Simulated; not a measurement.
**AlGaN2: a line through a two-coordinate scan**

Aim: follow the energy of AlGaN₂ (P-4m2, No. 115; 8 atoms in the cell) along one coordinate, shift of Al1 along [0 0 1], with the other held at shift of Al1 along [1 0 0] = −0.470 Å.

Computed with an electronic-structure code (DFT PBEsol, scalar-relativistic, plane waves, PAW, unless a step's input says otherwise).

6 further runs of the same task are left out: 6 set aside as unsound or not needed. Runs told in other sessions of the task aren't counted.

### 1 The starting structure

Symmetry: P-4m2, No. 115, tetragonal system. The conventional cell has a = 3.143 Å, b = 3.143 Å, c = 4.423 Å, α = 90.00°, β = 90.00°, γ = 90.00°. Around Al (site symmetry -4m2) lie 4 N at 1.90 Å. Ga (site symmetry -4m2) has 4 N at 1.95 Å in its first shell of neighbours. N (site symmetry 2mm) is surrounded by 2 Al at 1.90 Å and 2 Ga at 1.95 Å.

As a file:

```cif
data_structure
_symmetry_space_group_name_H-M 'P-4m2'
_symmetry_Int_Tables_number 115
_cell_length_a 3.1426
_cell_length_b 3.1426
_cell_length_c 4.4230
_cell_angle_alpha 90.000
_cell_angle_beta 90.000
_cell_angle_gamma 90.000
_cell_volume 43.68
loop_
_atom_site_label
_atom_site_type_symbol
_atom_site_symmetry_multiplicity
_atom_site_Wyckoff_symbol
_atom_site_fract_x
_atom_site_fract_y
_atom_site_fract_z
_atom_site_occupancy
Al1 Al 1 c 0.50000 0.50000 0.50000 1
Ga1 Ga 1 a 0.00000 0.00000 0.00000 1
N1 N 2 g 0.50000 0.00000 0.73960 1
```

It goes back to an entry of the Materials Project, which need not be the stable form.

This cell was relaxed beforehand with the same method: volume 10.92 Å³/atom, gap on the mesh 2.78 eV.

### 2 Plan of the line

Atoms count from 1 in the order of the input.

One atom moved over a plane, all else fixed.

First coordinate, shift of Al1 along [1 0 0]: 9 values from −0.470 Å. Second coordinate, shift of Al1 along [0 0 1]: 9 values from −0.470 Å.

Nothing else is relaxed (all other atoms fixed). Energies count from the relaxed crystal. Points are written as (first, second).

### 3 The run at (−0.470 Å, −0.470 Å)

The input, input.yaml:

```yaml
crystal:
  lattice:
    - [0.0, 0.0, 4.4229814814]
    - [3.1426171979, 3.1426171979, 0.0]
    - [-3.1426171979, 3.1426171979, 0.0]
  atoms:
    - { symbol: Al, position: [0.3937368375, 0.4252215637, 0.0747784363] }
    - { symbol: Al, position: [0.5, 0.0, 0.5] }
    - { symbol: Ga, position: [0.0, 0.5, 0.5] }
    - { symbol: Ga, position: [0.0, 0.0, 0.0] }
    - { symbol: "N", position: [0.7396036575, 0.25, 0.75] }
    - { symbol: "N", position: [0.7396036575, 0.75, 0.25] }
    - { symbol: "N", position: [0.2603963425, 0.75, 0.75] }
    - { symbol: "N", position: [0.2603963425, 0.25, 0.25] }
basis:
  ecutwfc: 420
kpoints:
  mp_grid: { grid: [6, 6, 6] }
hamiltonian:
  xc: pbesol
  pseudopotentials: { kind: paw, paw: { folder: soft_1 } }
scf:
  occupations: { method: gaussian, width: 0.05 }
output:
  forces: true
  stress: true
  eigenvalues: true
```

On the command line:

```bash
dft run input.yaml --threads 2 --pin off --max-ram 4096MiB --backend cpu --events-out ev --progress --plain --runs-dir out
```

Standard output, cut to the lines that bear on the results:

```text
Warning: <dir> the record states the generating functional pbe (its physics header spells it `PBE`), which answers neither for hamiltonian.xc's functional nor for the pbesol family's — results may be inconsistent (PPs are generated against a specific XC)
[...]
Warning: RAYON_NUM_THREADS=2 ignored (pool sized by the plan → 2); use --threads N
[...]
Pseudopotentials: kind: paw
Pseudopotential: Al, paw, valence charge 3, recommended cutoff 420 eV (normal), <dir>
Pseudopotential: Ga, paw, valence charge 13, recommended cutoff 420 eV (normal), <dir>
Pseudopotential: N, paw, valence charge 5, recommended cutoff 420 eV (normal), <dir>
Functional definition: PBEsol
[...]
Crystal: 8 atoms, lattice volume = 87.363 Å³
Basis set: ecut = 420 eV, 1743 PW (Γ), exchange–correlation on 60×60×60 points (8 copies of the dense FFT grid, shifted against one another)
Bands: 34, of which v1, the nominal top of the filled ones, is band 26 counted from 1 (25 counted from 0)
Symmetry: 2 space group operations
Space group: Cm (ITA 8), of the structure as read, at distance tolerance 4.4e-5 Å
k-points: 68 of 216 (time reversal used)
[...]
SCF iter   1: F=—  HF=-10052.503039 eV  |F-HF|=—  |Δ(HF+E_count)|=         —  Δρ=1.53e-1  dr2=1.86e1  ethr=3.10e-3  ⟨swp⟩=6.5  Hψ=10315  notcnv=0  defer=4
[...]
SCF iter  10: F=-10046.434761 eV  HF=-10046.434761 eV  |F-HF|=2.57e-9  |Δ(HF+E_count)|=   1.95e-8  Δρ=3.34e-6  dr2=8.33e-9  ethr=1.92e-10  ⟨swp⟩=8.7  Hψ=9509  notcnv=0
[...]
SCF converged after 10 iterations
Free energy (F): -10046.434761 eV
[...]
E sigma→0 (E₀):  -10046.434761 eV
Fermi energy:    9.472767 eV
[...]
--- Forces (eV/Å), atoms counted from 1 ---
  atom   1  Al    48.17045771     0.00000000    27.71297895
  atom   2  Al    -1.74276842     0.00000000     1.00248323
  atom   3  Ga    -0.46096094     1.82125161    -2.02514722
  atom   4  Ga    -0.46096094    -1.82125161    -2.02514722
  atom   5  N     -0.55851725     0.35634268    -0.72337914
  atom   6  N     -0.55851725    -0.35634268    -0.72337914
  atom   7  N     -1.37652342     0.00000000    -0.20870789
  atom   8  N    -43.01215812     0.00000000   -23.00967090
[...]
--- Stress (GPa, compression-positive) ---
       81.902934       0.000000      45.449395
        0.000000       0.270331      -0.000000
       45.449384      -0.000000      20.691071
  P = ⅓ Tr σ = 34.2881 GPa (342.881 kbar)
--- Band table (eV; the first three rows and the last of 68) ---
[...]
```

Wall time 22 s (2 threads of Arm Neoverse N1, shared host); peak memory 0.41 GiB.

That is 11.07 eV from the zero.

### 4 Grid point (−0.470 Å, −0.352 Å)

input.yaml: that of step 3 with these lines changed.

```diff
@@ -6,3 +6,3 @@
   atoms:
-    - { symbol: Al, position: [0.3937368375, 0.4252215637, 0.0747784363] }
+    - { symbol: Al, position: [0.4203026281, 0.4252215637, 0.0747784363] }
     - { symbol: Al, position: [0.5, 0.0, 0.5] }
```

On the command line:

```bash
dft run input.yaml --threads 2 --pin off --max-ram 4096MiB --backend cpu --events-out ev --progress --plain --runs-dir out
```

Standard output, cut to the lines that bear on the results:

```text
Warning: <dir> the record states the generating functional pbe (its physics header spells it `PBE`), which answers neither for hamiltonian.xc's functional nor for the pbesol family's — results may be inconsistent (PPs are generated against a specific XC)
[...]
Warning: RAYON_NUM_THREADS=2 ignored (pool sized by the plan → 2); use --threads N
[...]
Pseudopotentials: kind: paw
Pseudopotential: Al, paw, valence charge 3, recommended cutoff 420 eV (normal), <dir>
Pseudopotential: Ga, paw, valence charge 13, recommended cutoff 420 eV (normal), <dir>
Pseudopotential: N, paw, valence charge 5, recommended cutoff 420 eV (normal), <dir>
Functional definition: PBEsol
[...]
Crystal: 8 atoms, lattice volume = 87.363 Å³
Basis set: ecut = 420 eV, 1743 PW (Γ), exchange–correlation on 60×60×60 points (8 copies of the dense FFT grid, shifted against one another)
Bands: 34, of which v1, the nominal top of the filled ones, is band 26 counted from 1 (25 counted from 0)
Symmetry: 2 space group operations
[...]
SCF iter  10: F=-10049.448473 eV  HF=-10049.448473 eV  |F-HF|=1.76e-8  |Δ(HF+E_count)|=   5.71e-9  Δρ=5.68e-6  dr2=2.77e-8  ethr=1.92e-10  ⟨swp⟩=8.8  Hψ=8542  notcnv=0
[...]
SCF converged after 10 iterations
Free energy (F): -10049.448473 eV
[...]
E sigma→0 (E₀):  -10049.448473 eV
Fermi energy:    9.480743 eV
[...]
--- Forces (eV/Å), atoms counted from 1 ---
  atom   1  Al    35.57430342     0.00000000    23.34026452
  atom   2  Al    -1.87631558     0.00000000     0.77438045
  atom   3  Ga    -0.36782432     1.73827686    -1.52972056
  atom   4  Ga    -0.36782432    -1.73827686    -1.52972056
  atom   5  N     -0.61883218     0.44491949    -0.76321560
  atom   6  N     -0.61883218    -0.44491949    -0.76321560
  atom   7  N     -1.22622934     0.00000000    -0.11191617
  atom   8  N    -30.49834783     0.00000000   -19.41677732
[...]
--- Stress (GPa, compression-positive) ---
       56.569335       0.000000      37.963659
        0.000000      -1.567801      -0.000000
       37.963660      -0.000000      22.084350
  P = ⅓ Tr σ = 25.6953 GPa (256.953 kbar)
--- Band table (eV; the first three rows and the last of 68) ---
[...]
```

Run time: 21 s. Hardware: 2 threads of Arm Neoverse N1, shared host; peak memory 0.41 GiB.

That is 8.05 eV from the zero.

### 5 Grid point (−0.470 Å, −0.235 Å)

input.yaml: that of step 4 with these lines changed.

```diff
@@ -6,3 +6,3 @@
   atoms:
-    - { symbol: Al, position: [0.4203026281, 0.4252215637, 0.0747784363] }
+    - { symbol: Al, position: [0.4468684187, 0.4252215637, 0.0747784363] }
     - { symbol: Al, position: [0.5, 0.0, 0.5] }
```

On the command line:

```bash
dft run input.yaml --threads 2 --pin off --max-ram 4096MiB --backend cpu --events-out ev --progress --plain --runs-dir out
```

Standard output, cut to the lines that bear on the results:

```text
Warning: <dir> the record states the generating functional pbe (its physics header spells it `PBE`), which answers neither for hamiltonian.xc's functional nor for the pbesol family's — results may be inconsistent (PPs are generated against a specific XC)
[...]
Warning: RAYON_NUM_THREADS=2 ignored (pool sized by the plan → 2); use --threads N
[...]
Pseudopotentials: kind: paw
Pseudopotential: Al, paw, valence charge 3, recommended cutoff 420 eV (normal), <dir>
Pseudopotential: Ga, paw, valence charge 13, recommended cutoff 420 eV (normal), <dir>
Pseudopotential: N, paw, valence charge 5, recommended cutoff 420 eV (normal), <dir>
Functional definition: PBEsol
[...]
Crystal: 8 atoms, lattice volume = 87.363 Å³
Basis set: ecut = 420 eV, 1743 PW (Γ), exchange–correlation on 60×60×60 points (8 copies of the dense FFT grid, shifted against one another)
Bands: 34, of which v1, the nominal top of the filled ones, is band 26 counted from 1 (25 counted from 0)
Symmetry: 2 space group operations
[...]
SCF iter  10: F=-10051.883581 eV  HF=-10051.883581 eV  |F-HF|=1.56e-8  |Δ(HF+E_count)|=   3.27e-8  Δρ=6.08e-6  dr2=2.76e-8  ethr=1.92e-10  ⟨swp⟩=9.2  Hψ=8599  notcnv=0
[...]
SCF converged after 10 iterations
Free energy (F): -10051.883581 eV
[...]
E sigma→0 (E₀):  -10051.883581 eV
Fermi energy:    9.467182 eV
[...]
--- Forces (eV/Å), atoms counted from 1 ---
  atom   1  Al    25.55754639     0.00000000    18.03403433
  atom   2  Al    -2.00922267     0.00000000     0.49770891
  atom   3  Ga    -0.30706364     1.70008280    -1.00734750
  atom   4  Ga    -0.30706364    -1.70008280    -1.00734750
  atom   5  N     -0.64705268     0.48941874    -0.70473478
  atom   6  N     -0.64705268    -0.48941874    -0.70473478
  atom   7  N     -1.05090989     0.00000000    -0.02804776
  atom   8  N    -20.58903066     0.00000000   -15.07940587
[...]
--- Stress (GPa, compression-positive) ---
       37.026246       0.000000      29.197138
        0.000000      -2.812842      -0.000000
       29.197146      -0.000000      20.952856
  P = ⅓ Tr σ = 18.3888 GPa (183.888 kbar)
--- Band table (eV; the first three rows and the last of 68) ---
[...]
```

Wall time 21 s (2 threads of Arm Neoverse N1, shared host); peak memory 0.41 GiB.

On the map this point reads 5.62 eV.

### 6 The run at (−0.470 Å, −0.117 Å)

input.yaml: that of step 5 with these lines changed.

```diff
@@ -6,3 +6,3 @@
   atoms:
-    - { symbol: Al, position: [0.4468684187, 0.4252215637, 0.0747784363] }
+    - { symbol: Al, position: [0.4734342094, 0.4252215637, 0.0747784363] }
     - { symbol: Al, position: [0.5, 0.0, 0.5] }
@@ -27 +27,5 @@
   eigenvalues: true
+  write_density: true
+  write_potential: true
+  elf: true
+  volumetric_format: npy
```

On the command line:

```bash
dft run input.yaml --threads 2 --pin off --max-ram 4096MiB --backend cpu --events-out ev --progress --plain --runs-dir out
```

Standard output:

```text
[... 42 lines left out ...]
SCF 1 converged in 10 iterations: F = -10053.683152 eV  dr2 = 9.36e-9
SCF converged after 10 iterations
Free energy (F): -10053.683152 eV
Harris-Foulkes:  -10053.683152 eV  (|F-HF|=2.10e-9)
Internal energy: -10053.683152 eV  (E = F + TS)
E sigma→0 (E₀):  -10053.683152 eV
Fermi energy:    9.384980 eV
--- Per-component energies (eV) ---
  E_band       = -7.324186
  E_kinetic    = 796.578860
  E_local      = -3859.872902  (includes V_loc(G=0)·N_el)
  E_nonlocal   = -14.216834
  E_hartree    = 2233.361839
  E_xc         = -439.079871
  E_vxc        = -474.725966  (∫ρ·V_xc dr)
  E_paw        = -5322.643519  (= ΣΔE_a)
  E_vpaw       = -921.815925  (= ΣTr[D̂ρ^β])
  E_aug_tail   = 0.003026  (compensation charges beyond the density's cutoff)
  E_ewald      = -3449.690384
  E_core_change = 1.876632  (= ΣΔE_core)
  E_smearing   = -0.000000  (= −TS)
  E_closure    = -0.000000  (closes the sum)
  Σ components = -10053.683152   (vs F -10053.683152, Δ=0.00e0)
--- Forces (eV/Å), atoms counted from 1 ---
  atom   1  Al    18.05550397     0.00000000    12.63157510
  atom   2  Al    -2.12877980     0.00000000     0.18325142
  atom   3  Ga    -0.27492995     1.69635388    -0.46573267
  atom   4  Ga    -0.27492995    -1.69635388    -0.46573267
  atom   5  N     -0.63536663     0.45820491    -0.55053835
  atom   6  N     -0.63536663    -0.45820491    -0.55053835
  atom   7  N     -0.85632192     0.00000000     0.03196171
  atom   8  N    -13.24973504     0.00000000   -10.81418221
  max |Σ_I F_I| component: 7.41e-5 eV/Å
--- Stress (GPa, compression-positive) ---
       23.135878       0.000000      20.765220
        0.000000      -3.320985      -0.000000
       20.765217      -0.000000      18.171537
  P = ⅓ Tr σ = 12.6621 GPa (126.621 kbar)
--- Band table (eV; the first three rows and the last of 68) ---
  k-point 0: bands = ["-7.6519", "-6.1132", "-5.7071", "-5.5898", "-4.8363", "-4.8287", "-4.8041", "-4.7779", "-4.6661", "-4.6487", "-4.6087", "-3.8205", "-3.1825", "-2.9843", "1.8711", "2.4312", "3.3001", "5.4965", "5.5214", "5.6897", "6.0832", "6.2353", "6.4111", "8.1107", "8.3850", "8.6095", "10.1605", "11.2154", "11.3950", "12.6569", "14.2674", "15.5120", "16.8958", "19.4891"]
  k-point 1: bands = ["-7.5706", "-6.1057", "-5.7266", "-5.5906", "-4.8391", "-4.8231", "-4.7988", "-4.7544", "-4.6837", "-4.6721", "-4.6188", "-3.8562", "-3.3236", "-2.9740", "2.1282", "2.5438", "3.4631", "5.2716", "5.3593", "5.6620", "5.8789", "6.1363", "6.2650", "7.6494", "8.0898", "8.4279", "10.8224", "11.7320", "11.9306", "13.1496", "14.5935", "15.9510", "17.1676", "18.9880"]
  k-point 2: bands = ["-7.3850", "-6.0751", "-5.7939", "-5.5926", "-4.8410", "-4.8026", "-4.7614", "-4.7500", "-4.7016", "-4.6954", "-4.6422", "-4.1381", "-3.4561", "-2.8917", "2.6261", "2.8447", "3.8737", "4.8186", "4.9539", "5.2312", "5.5368", "6.1824", "6.3883", "6.6419", "7.7060", "8.0913", "11.9558", "12.7258", "13.1978", "14.2818", "15.2989", "16.7833", "17.7642", "18.1869"]
  k-point 67: bands = ["-7.0817", "-6.0233", "-5.7693", "-5.6285", "-4.8220", "-4.7997", "-4.7142", "-4.6938", "-4.6853", "-4.6800", "-4.3088", "-3.9569", "-3.4154", "-3.3086", "0.9066", "1.1477", "1.9312", "2.6910", "6.4159", "6.6298", "6.9190", "7.4567", "7.8350", "7.9250", "8.1622", "8.5760", "12.9691", "13.1674", "14.5663", "14.8121", "16.0798", "17.1834", "17.4014", "17.9273"]
```

It took 26 s on 2 threads of Arm Neoverse N1, shared host; peak memory 0.42 GiB.

Axes a, b and c in the maps are those of this run's conventional cell (a, b, c = 6.285, 6.285, 4.423 Å).

Density in a lattice plane of the grid's cell (edges 6.29 and 4.42 Å, at 0.000 of the third edge), which holds Ga and N.

Ten even steps from ' ' (0.05 e/Å³) to '@' (51.28 e/Å³):
```
--..                  ::--::                  ..
                                                
                                                
                                                
                                                
                                                
                                                
                                                
                                                
                                                
                                                
                                                
--::                  ::--::                  ::
@@++                  ++@@++                  ++
```
Columns run along the first of these edges and rows up along the second, over one cell in 24 and 14 even steps from the bottom left corner. Atoms in the plane (fractional): Ga at (0.50, 0.00), Ga at (0.00, 0.00), N at (0.25, 0.74), N at (0.75, 0.74).

ELF in the same plane.

Ten even steps from ' ' (0.01) to '@' (0.81):
```
    ..--**%%%%%%**--..      ..--**%%%%%%**--..  
....--**@@@@%%@@@@**--......--**@@@@%%@@@@**--..
::::++@@@@++::++@@@@++::::::++@@@@++::++@@@@++::
..::++%%%%==  ==%%@@**::..::++%%%%==  ==%%@@**::
  ..==##@@%%##%%@@%%==..  ..==##@@%%##%%@@%%==..
    ::**%%@@@@@@%%++::      ::**%%@@@@@@%%++::  
    ..::++##%%##++::        ..::++##%%##++::    
      ..::--==--..            ..::--==--..      
          ....                    ....          
........            ............            ....
::::::....      ......::::::::....      ......::
....::::....  ....::::......::::....  ....::::..
    ..::::::::::::::..      ..::::::::::::::..  
++    ::--==++==--::    --    ::--==++==--::    
```
Columns run along the first of these edges and rows up along the second, over one cell in 24 and 14 even steps from the bottom left corner. Atoms in the plane (fractional): Ga at (0.50, 0.00), Ga at (0.00, 0.00), N at (0.25, 0.74), N at (0.75, 0.74).

Both are smooth fields of the valence electrons: close to the nuclei they are not physical.

Maxima of ELF outside the ion cores: 0.90 on the N–Al line, 0.7 Å from N; 0.88 beside N, off the lines to its neighbours, 0.7 Å from N; 0.84 on the N–Ga line, 0.7 Å from N.

On the map this point reads 3.82 eV.

### 7 Grid point (−0.470 Å, 0.000 Å)

input.yaml: that of step 6 with these lines changed.

```diff
@@ -6,3 +6,3 @@
   atoms:
-    - { symbol: Al, position: [0.4734342094, 0.4252215637, 0.0747784363] }
+    - { symbol: Al, position: [0.5, 0.4252215637, 0.0747784363] }
     - { symbol: Al, position: [0.5, 0.0, 0.5] }
@@ -27,5 +27 @@
   eigenvalues: true
-  write_density: true
-  write_potential: true
-  elf: true
-  volumetric_format: npy
```

On the command line:

```bash
dft run input.yaml --threads 2 --pin off --max-ram 4096MiB --backend cpu --events-out ev --progress --plain --runs-dir out
```

Standard output, cut to the lines that bear on the results:

```text
[...]
SCF converged after 10 iterations
Free energy (F): -10054.867861 eV
[...]
E sigma→0 (E₀):  -10054.867861 eV
Fermi energy:    9.280572 eV
[...]
--- Forces (eV/Å), atoms counted from 1 ---
  atom   1  Al    12.65571372     0.00000000     7.62598731
  atom   2  Al    -2.22394270     0.00000000    -0.15429410
  atom   3  Ga    -0.26845910     1.72003787     0.08660553
  atom   4  Ga    -0.26845910    -1.72003787     0.08660553
  atom   5  N     -0.57572573     0.31948731    -0.31051388
  atom   6  N     -0.57572573    -0.31948731    -0.31051388
  atom   7  N     -0.64961194     0.00000000     0.06025640
  atom   8  N     -8.09375311     0.00000000    -7.08410153
[...]
--- Stress (GPa, compression-positive) ---
       14.044266       0.000000      13.552359
        0.000000      -2.925223      -0.000000
       13.552368      -0.000000      14.589735
  P = ⅓ Tr σ = 8.5696 GPa (85.696 kbar)
--- Band table (eV; the first three rows and the last of 68) ---
[...]
```

Run time: 20 s. Hardware: 2 threads of Arm Neoverse N1, shared host; peak memory 0.41 GiB.

On the map this point reads 2.64 eV.

### 8 The run at (−0.470 Å, 0.117 Å)

input.yaml: that of step 7 with these lines changed.

```diff
@@ -6,3 +6,3 @@
   atoms:
-    - { symbol: Al, position: [0.5, 0.4252215637, 0.0747784363] }
+    - { symbol: Al, position: [0.5265657906, 0.4252215637, 0.0747784363] }
     - { symbol: Al, position: [0.5, 0.0, 0.5] }
```

On the command line:

```bash
dft run input.yaml --threads 2 --pin off --max-ram 4096MiB --backend cpu --events-out ev --progress --plain --runs-dir out
```

Standard output, cut to the lines that bear on the results:

```text
[...]
SCF converged after 10 iterations
Free energy (F): -10055.500642 eV
[...]
E sigma→0 (E₀):  -10055.500642 eV
Fermi energy:    9.185636 eV
[...]
--- Forces (eV/Å), atoms counted from 1 ---
  atom   1  Al     8.86040866     0.00000000     3.26385166
  atom   2  Al    -2.28567638     0.00000000    -0.49733603
  atom   3  Ga    -0.28560933     1.76719230     0.63966988
  atom   4  Ga    -0.28560933    -1.76719230     0.63966988
  atom   5  N     -0.46106150     0.04545045    -0.00454028
  atom   6  N     -0.46106150    -0.04545045    -0.00454028
  atom   7  N     -0.43885294     0.00000000     0.05247365
  atom   8  N     -4.64252122     0.00000000    -4.08920187
[...]
--- Stress (GPa, compression-positive) ---
        8.715765       0.000000       7.894197
        0.000000      -1.459524      -0.000000
        7.894240      -0.000000      10.843081
  P = ⅓ Tr σ = 6.0331 GPa (60.331 kbar)
--- Band table (eV; the first three rows and the last of 68) ---
[...]
```

Wall time 22 s (2 threads of Arm Neoverse N1, shared host); peak memory 0.41 GiB.

Energy on the map's scale: 2.00 eV.

(Continued in part 2 of 2.)
